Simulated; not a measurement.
**AlFH₄OSi: one molecule under many settings**

Aim: run AlFH₄OSi under a spread of inputs, and see what each costs and gives.

Method: the settings change from run to run; program: unnamed code, Gaussian basis.

### Step 1. The geometry

The structure was relaxed beforehand with PBE0-D4 in a triple-zeta def2 set.

SMILES `O[SiH2][AlH][F]`, 8 atoms, charge 0, spin multiplicity 1.

Atoms are counted from 1 here; the program's logs count them from 0.

Bond lengths: O1–Si2 1.657 Å, O1–H5 0.958 Å, Si2–Al3 2.463 Å, Si2–H6 1.496 Å, Si2–H7 1.488 Å, Al3–F4 1.659 Å, Al3–H8 1.583 Å. Angles: Si2–O1–H5 117.0°, O1–Si2–Al3 111.1°, O1–Si2–H6 111.1°, O1–Si2–H7 106.4°, Al3–Si2–H6 109.9°, Al3–Si2–H7 112.0°, H6–Si2–H7 106.2°, Si2–Al3–F4 113.2°, Si2–Al3–H8 130.3°, F4–Al3–H8 116.4°.

### Step 2. PBE0-DH/def2-SVP

Set apart from the defaults: atoms shaken by 0.03 Å.

in.yaml reads:

```yaml
crystal:
  periodic: [false, false, false]
  atoms:
    - {symbol: O, position_ang: [-0.700308, 1.601479, -0.875391]}
    - {symbol: Si, position_ang: [0.180980, 0.875964, 0.342187]}
    - {symbol: Al, position_ang: [0.277373, -1.598798, 0.054979]}
    - {symbol: F, position_ang: [-0.829459, -2.088779, -1.096927]}
    - {symbol: H, position_ang: [-1.404690, 1.068138, -1.273349]}
    - {symbol: H, position_ang: [-0.396248, 1.168640, 1.667758]}
    - {symbol: H, position_ang: [1.525351, 1.488294, 0.353349]}
    - {symbol: H, position_ang: [1.247283, -2.599763, 0.777082]}
basis:
  gaussian: {orbitals: def2-SVP}
hamiltonian: {xc: {name: PBE0-DH}}
output: {forces: true}
```

Started as:

```
dft run in.yaml --threads 2 --pin off --events-out ev --progress --plain --max-ram 4352MiB
```

The program printed:

```text
Functional definition: PBE0-DH
  name "PBE0-DH"
  cite "Brémond & Adamo, J. Chem. Phys. 135, 024106 (2011) doi:10.1063/1.3604569"
  cite "Perdew, Burke & Ernzerhof, Phys. Rev. Lett. 77, 3865 (1996) doi:10.1103/PhysRevLett.77.3865"
  parameter a = 1/2
  parameter c = 1/8
  exchange = (1 - a)*pbe_x + a*exact_x
  correlation = (1 - c)*pbe_c + c*(mp2_os + mp2_ss)
787 factors; integrals over basis functions are off by at most 1.2e-3 eV
mean field evaluation 1: about -19277.8569 eV, gradient 5.0e1 eV
mean field evaluation 2: about -19277.9685 eV, gradient 5.0e1 eV
mean field evaluation 4: about -19282.2592 eV, gradient 2.0e0 eV
mean field evaluation 8: about -19282.2852 eV, gradient 1.3e-1 eV
mean field evaluation 16: about -19282.2853 eV, gradient 1.1e-5 eV
mean field -19282.28527597 eV, -708.6109138893 hartree, gradient 1.8e-6 eV, S^2 0.000000; 0 other end points of the search recorded, 0 dependent functions left out
12 core orbitals not correlated: weight in the atoms' cores, before any rotation towards them, 1.000 or more for the frozen orbitals, at most 0.000 for the correlated occupied ones
reference -19282.28529623 eV, -708.6109146339 hartree; 12, 12 occupied and 60, 60 virtual orbitals, 787 factors
second order -17.82982672 eV of doubles, -0.00000000 eV of singles
the calculation of the forces begins
Total energy: -19284.51402457 eV, -708.6928188897 hartree
Atom 0 at    -0.700308     1.601479    -0.875391 Å, force    -0.446793    -0.357880    -0.336717 eV/Å
Atom 1 at     0.180980     0.875964     0.342187 Å, force    -0.046262    -0.471938    -0.171363 eV/Å
Atom 2 at     0.277373    -1.598798     0.054979 Å, force    -0.028007     0.785881    -0.132756 eV/Å
Atom 3 at    -0.829459    -2.088779    -1.096927 Å, force     0.070681    -0.233579     0.089883 eV/Å
Atom 4 at    -1.404690     1.068138    -1.273349 Å, force     0.486037     0.332723     0.282910 eV/Å
Atom 5 at    -0.396248     1.168640     1.667758 Å, force    -0.159509     0.105192     0.354977 eV/Å
Atom 6 at     1.525351     1.488294     0.353349 Å, force     0.180660     0.081168    -0.057298 eV/Å
Atom 7 at     1.247283    -2.599763     0.777082 Å, force    -0.056807    -0.241567    -0.029635 eV/Å
Dipole moment:     0.034549    -0.233329     0.165782 e Å
```

It took 2.4 s on 2 threads of Intel Xeon 6975P-C, shared host.

Largest force 0.798 eV/Å, dipole 1.38 D.

### Step 3. PBE/x2c-TZVPPall

Options: D3(BJ) with three-body dispersion.

in.yaml reads:

```yaml
crystal:
  periodic: [false, false, false]
  atoms:
    - {symbol: O, position_ang: [-0.660184, 1.595376, -0.877577]}
    - {symbol: Si, position_ang: [0.195248, 0.881831, 0.349460]}
    - {symbol: Al, position_ang: [0.316536, -1.559314, 0.043492]}
    - {symbol: F, position_ang: [-0.769898, -2.133508, -1.070782]}
    - {symbol: H, position_ang: [-1.365986, 1.082046, -1.272336]}
    - {symbol: H, position_ang: [-0.406558, 1.199330, 1.681323]}
    - {symbol: H, position_ang: [1.542994, 1.512948, 0.342868]}
    - {symbol: H, position_ang: [1.240049, -2.635709, 0.747652]}
basis:
  gaussian: {orbitals: x2c-TZVPPall}
hamiltonian: {xc: {name: PBE}, dispersion: d3bjatm}
output: {forces: true}
```

Launched as before.

The program printed:

```text
Functional definition: PBE
  name "PBE"
  cite "Perdew, Burke & Ernzerhof, Phys. Rev. Lett. 77, 3865 (1996) doi:10.1103/PhysRevLett.77.3865"
  parent pbe
  parameter kappa = 0.804
  parameter beta = 0.06672455060314922
  exchange = pbe_x(kappa = kappa, mu = beta*pi^2/3)
  correlation = pbe_c(beta = beta)
1112 factors; their error is unknown
mean field evaluation 1: about -19319.9430 eV, gradient 7.4e1 eV
mean field evaluation 2: about -19206.5986 eV, gradient 2.1e2 eV
mean field evaluation 4: about -19327.9857 eV, gradient 2.4e1 eV
mean field evaluation 8: about -19328.7871 eV, gradient 1.0e-1 eV
mean field evaluation 16: about -19328.7695 eV, gradient 1.7e-4 eV
mean field -19328.76951670 eV, -710.3191782283 hartree, gradient 1.7e-5 eV, S^2 0.000000; 0 other end points of the search recorded, 0 dependent functions left out
the calculation of the forces begins
reference -19328.76956353 eV, -710.3191799493 hartree; 24, 24 occupied and 178, 178 virtual orbitals, 1112 factors
Total energy: -19328.90381812 eV, -710.3241137143 hartree
Relativity: scalar
Atom 0 at    -0.660184     1.595376    -0.877577 Å, force     0.079291     0.489602    -0.201356 eV/Å
Atom 1 at     0.195248     0.881831     0.349460 Å, force     0.141542    -0.278496     0.220808 eV/Å
Atom 2 at     0.316536    -1.559314     0.043492 Å, force     0.260884     0.196647     0.279442 eV/Å
Atom 3 at    -0.769898    -2.133508    -1.070782 Å, force    -0.318007    -0.167613    -0.327285 eV/Å
Atom 4 at    -1.365986     1.082046    -1.272336 Å, force    -0.320502    -0.249096    -0.177012 eV/Å
Atom 5 at    -0.406558     1.199330     1.681323 Å, force    -0.047404     0.033014     0.154089 eV/Å
Atom 6 at     1.542994     1.512948     0.342868 Å, force     0.132872     0.071559    -0.001805 eV/Å
Atom 7 at     1.240049    -2.635709     0.747652 Å, force     0.071324    -0.095617     0.053120 eV/Å
Dipole moment:     0.017251    -0.062329     0.125237 e Å
```

It took 2.1 s on 2 threads of Intel Xeon 6975P-C, shared host; peak memory 0.26 GiB.

Largest force 0.535 eV/Å, dipole 0.68 D.

### Step 4. LC-wPBE/6-31G*

in.yaml: that of step 3 with these lines changed.

```diff
@@ -12,4 +12,4 @@
 basis:
-  gaussian: {orbitals: x2c-TZVPPall}
-hamiltonian: {xc: {name: PBE}, dispersion: d3bjatm}
+  gaussian: {orbitals: "6-31G*"}
+hamiltonian: {xc: {name: LC-wPBE}}
 output: {forces: true}
```

Same command.

The program printed:

```text
Functional definition: LC-wPBE
  name "LC-wPBE"
  cite "Vydrov & Scuseria, J. Chem. Phys. 125, 234109 (2006) doi:10.1063/1.2409292"
  cite "Heyd & Scuseria, J. Chem. Phys. 120, 7274 (2004) doi:10.1063/1.1668634"
  cite "Ernzerhof & Perdew, J. Chem. Phys. 109, 3313 (1998) doi:10.1063/1.476928"
  cite "Perdew, Burke & Ernzerhof, Phys. Rev. Lett. 77, 3865 (1996) doi:10.1103/PhysRevLett.77.3865"
  parent pbe
  parameter omega = 0.4/bohr
  exchange = pbe_x_sr(omega) + exact_x_lr(omega)
  correlation = pbe_c
853 factors; their error is unknown
305 factors; integrals over basis functions are off by at most 1.3e-5 eV
mean field evaluation 1: about -19292.1963 eV, gradient 5.5e1 eV
mean field evaluation 2: about -19291.0565 eV, gradient 6.5e1 eV
mean field evaluation 4: about -19297.5119 eV, gradient 1.4e0 eV
mean field evaluation 8: about -19297.4596 eV, gradient 1.7e-2 eV
mean field -19297.45962676 eV, -709.1685609955 hartree, gradient 6.6e-5 eV, S^2 0.000000; 0 other end points of the search recorded, 0 dependent functions left out
the calculation of the forces begins
reference -19297.45962677 eV, -709.1685609958 hartree; 24, 24 occupied and 52, 52 virtual orbitals, 853 factors
Total energy: -19297.45962677 eV, -709.1685609958 hartree
Atom 0 at    -0.660184     1.595376    -0.877577 Å, force     0.001324     0.282924    -0.209389 eV/Å
Atom 1 at     0.195248     0.881831     0.349460 Å, force     0.212304    -0.233877     0.310906 eV/Å
Atom 2 at     0.316536    -1.559314     0.043492 Å, force     0.006086     0.294783     0.047935 eV/Å
Atom 3 at    -0.769898    -2.133508    -1.070782 Å, force    -0.077533    -0.124407    -0.087347 eV/Å
Atom 4 at    -1.365986     1.082046    -1.272336 Å, force    -0.183961    -0.133568    -0.094346 eV/Å
Atom 5 at    -0.406558     1.199330     1.681323 Å, force     0.042856    -0.027538    -0.010933 eV/Å
Atom 6 at     1.542994     1.512948     0.342868 Å, force    -0.032402    -0.039511     0.021529 eV/Å
Atom 7 at     1.240049    -2.635709     0.747652 Å, force     0.031325    -0.018806     0.021645 eV/Å
Dipole moment:     0.015662    -0.169323     0.147292 e Å
```

Run time: 0.85 s. Hardware: 2 threads of Intel Xeon 6975P-C, shared host.

Largest force 0.443 eV/Å, dipole 1.08 D.

### Step 5. revPBE/cc-pVTZ-DK

Options: atoms shaken by 0.15 Å, D3(BJ) with three-body dispersion.

in.yaml reads:

```yaml
crystal:
  periodic: [false, false, false]
  atoms:
    - {symbol: O, position_ang: [-0.777149, 1.527285, -1.028160]}
    - {symbol: Si, position_ang: [0.024079, 0.840080, 0.328232]}
    - {symbol: Al, position_ang: [0.414704, -1.598435, -0.110794]}
    - {symbol: F, position_ang: [-1.017907, -2.038237, -1.266647]}
    - {symbol: H, position_ang: [-1.361892, 0.871065, -1.268973]}
    - {symbol: H, position_ang: [-0.221993, 1.078421, 1.355387]}
    - {symbol: H, position_ang: [1.441950, 1.311838, 0.155189]}
    - {symbol: H, position_ang: [1.535491, -2.483092, 0.701611]}
basis:
  gaussian: {orbitals: cc-pVTZ-DK}
hamiltonian: {xc: {name: revPBE}, dispersion: d3bjatm}
```

Same command.

The program printed:

```text
Functional definition: revPBE
  name "revPBE"
  cite "Zhang & Yang, Phys. Rev. Lett. 80, 890 (1998) doi:10.1103/PhysRevLett.80.890"
  cite "Perdew, Burke & Ernzerhof, Phys. Rev. Lett. 77, 3865 (1996) doi:10.1103/PhysRevLett.77.3865"
  parameter kappa = 1.245
  parameter beta = 0.06672455060314922
  exchange = pbe_x(kappa = kappa, mu = beta*pi^2/3)
  correlation = pbe_c(beta = beta)
1092 factors; their error is unknown
mean field evaluation 1: about -19323.8736 eV, gradient 7.3e1 eV
mean field evaluation 2: about -19203.6783 eV, gradient 2.1e2 eV
mean field evaluation 4: about -19331.8893 eV, gradient 2.3e1 eV
mean field evaluation 8: about -19332.7508 eV, gradient 1.2e-1 eV
mean field evaluation 16: about -19332.7043 eV, gradient 1.4e-4 eV
mean field -19332.70430451 eV, -710.4637790130 hartree, gradient 5.3e-5 eV, S^2 0.000000; 0 other end points of the search recorded, 0 dependent functions left out
reference -19332.70436188 eV, -710.4637811215 hartree; 24, 24 occupied and 160, 160 virtual orbitals, 1092 factors
Total energy: -19333.03372875 eV, -710.4758851306 hartree
Relativity: scalar
```

Wall time 1.4 s (2 threads of Intel Xeon 6975P-C, shared host).

### Step 6. wB97M-V/def2-SVP

Set apart from the defaults: charge +1, multiplicity 2, restricted open-shell orbitals.

in.yaml reads:

```yaml
crystal:
  periodic: [false, false, false]
  atoms:
    - {symbol: O, position_ang: [-0.660184, 1.595376, -0.877577]}
    - {symbol: Si, position_ang: [0.195248, 0.881831, 0.349460]}
    - {symbol: Al, position_ang: [0.316536, -1.559314, 0.043492]}
    - {symbol: F, position_ang: [-0.769898, -2.133508, -1.070782]}
    - {symbol: H, position_ang: [-1.365986, 1.082046, -1.272336]}
    - {symbol: H, position_ang: [-0.406558, 1.199330, 1.681323]}
    - {symbol: H, position_ang: [1.542994, 1.512948, 0.342868]}
    - {symbol: H, position_ang: [1.240049, -2.635709, 0.747652]}
basis:
  gaussian: {orbitals: def2-SVP}
total_charge: 1
magnetization: {spin_polarized: false, initial_magnetization: 1}
hamiltonian: {xc: {name: wB97M-V}}
output: {forces: true}
```

Same command.

The program printed:

```text
Functional definition: wB97M-V
  name "wB97M-V"
  cite "Mardirossian & Head-Gordon, J. Chem. Phys. 144, 214110 (2016) doi:10.1063/1.4952647"
  cite "Becke, J. Chem. Phys. 107, 8554 (1997) doi:10.1063/1.475007"
  cite "Vydrov & Van Voorhis, J. Chem. Phys. 133, 244103 (2010) doi:10.1063/1.3521275"
  # Of w^i u^j: cxij and so on, Table III.
  parameter omega = 0.3/bohr
  parameter cx = 0.15
  parameter cx01 = 1.007
  parameter cx10 = 0.259
  parameter css00 = 0.443
  parameter css04 = -1.437
  parameter css10 = -4.535
  parameter css20 = -3.390
  parameter css43 = 4.278
  parameter cos00 = 1.000
  parameter cos10 = 1.358
  parameter cos20 = 2.924
  parameter cos21 = -8.812
  parameter cos60 = -1.390
  parameter cos61 = 9.142
  parameter b = 6.0
  parameter c = 0.01
  gx(w, u) = 1 - cx + cx01*u + cx10*w
  gss(w, u) = css00 + css04*u^4 + css10*w + css20*w^2 + css43*w^4*u^3
  gos(w, u) = cos00 + cos10*w + (cos20 + cos21*u)*w^2 + (cos60 + cos61*u)*w^6
  exchange = spin_sum(e_x_unif_sr(omega)*gx(b97_w, b97_u_x)) + cx*exact_x_sr(omega) + exact_x_lr(omega)
  correlation = spin_sum(e_c_pw_mod_same_spin*gss(b97_w, b97_u_same))
      + integral(e_c_pw_mod_opposite_spin*gos(b97_w_opposite, b97_u_opposite)) + vv10(b, c)
788 factors; integrals over basis functions are off by at most 1.1e-3 eV
261 factors; integrals over basis functions are off by at most 9.7e-6 eV
mean field evaluation 1: about -19272.0192 eV, gradient 8.4e1 eV
mean field evaluation 2: about -19272.0616 eV, gradient 8.4e1 eV
mean field evaluation 4: about -19284.3305 eV, gradient 1.9e1 eV
mean field evaluation 8: about -19285.3035 eV, gradient 1.1e0 eV
mean field evaluation 16: about -19285.3160 eV, gradient 2.1e-2 eV
mean field evaluation 32: about -19284.1159 eV, gradient 1.2e1 eV
mean field -19285.31596291 eV, -708.7222895801 hartree, gradient 6.0e-5 eV, S^2 0.750000; 3 other end points of the search recorded, 0 dependent functions left out
the calculation of the forces begins
reference -19285.31601139 eV, -708.7222913620 hartree; 24, 23 occupied and 60, 61 virtual orbitals, 788 factors
Total energy: -19285.31601139 eV, -708.7222913620 hartree
Atom 0 at    -0.660184     1.595376    -0.877577 Å, force     0.925098    -1.225468     0.414528 eV/Å
Atom 1 at     0.195248     0.881831     0.349460 Å, force     0.136575     3.575600     0.216407 eV/Å
Atom 2 at     0.316536    -1.559314     0.043492 Å, force    -0.271451    -2.258747    -0.623360 eV/Å
Atom 3 at    -0.769898    -2.133508    -1.070782 Å, force     0.176424     0.668209     0.280899 eV/Å
Atom 4 at    -1.365986     1.082046    -1.272336 Å, force    -0.941849     0.142996    -0.417433 eV/Å
Atom 5 at    -0.406558     1.199330     1.681323 Å, force    -0.284977    -0.814851     0.086132 eV/Å
Atom 6 at     1.542994     1.512948     0.342868 Å, force     0.128580    -0.577451    -0.153353 eV/Å
Atom 7 at     1.240049    -2.635709     0.747652 Å, force     0.131601     0.489712     0.196181 eV/Å
Dipole moment:     0.343695    -0.054291     0.575243 e Å
```

Run time: 9.5 s. Hardware: 2 threads of Intel Xeon 6975P-C, shared host; peak memory 0.42 GiB.

Largest force 3.585 eV/Å.

(Continued in part 2 of 2.)
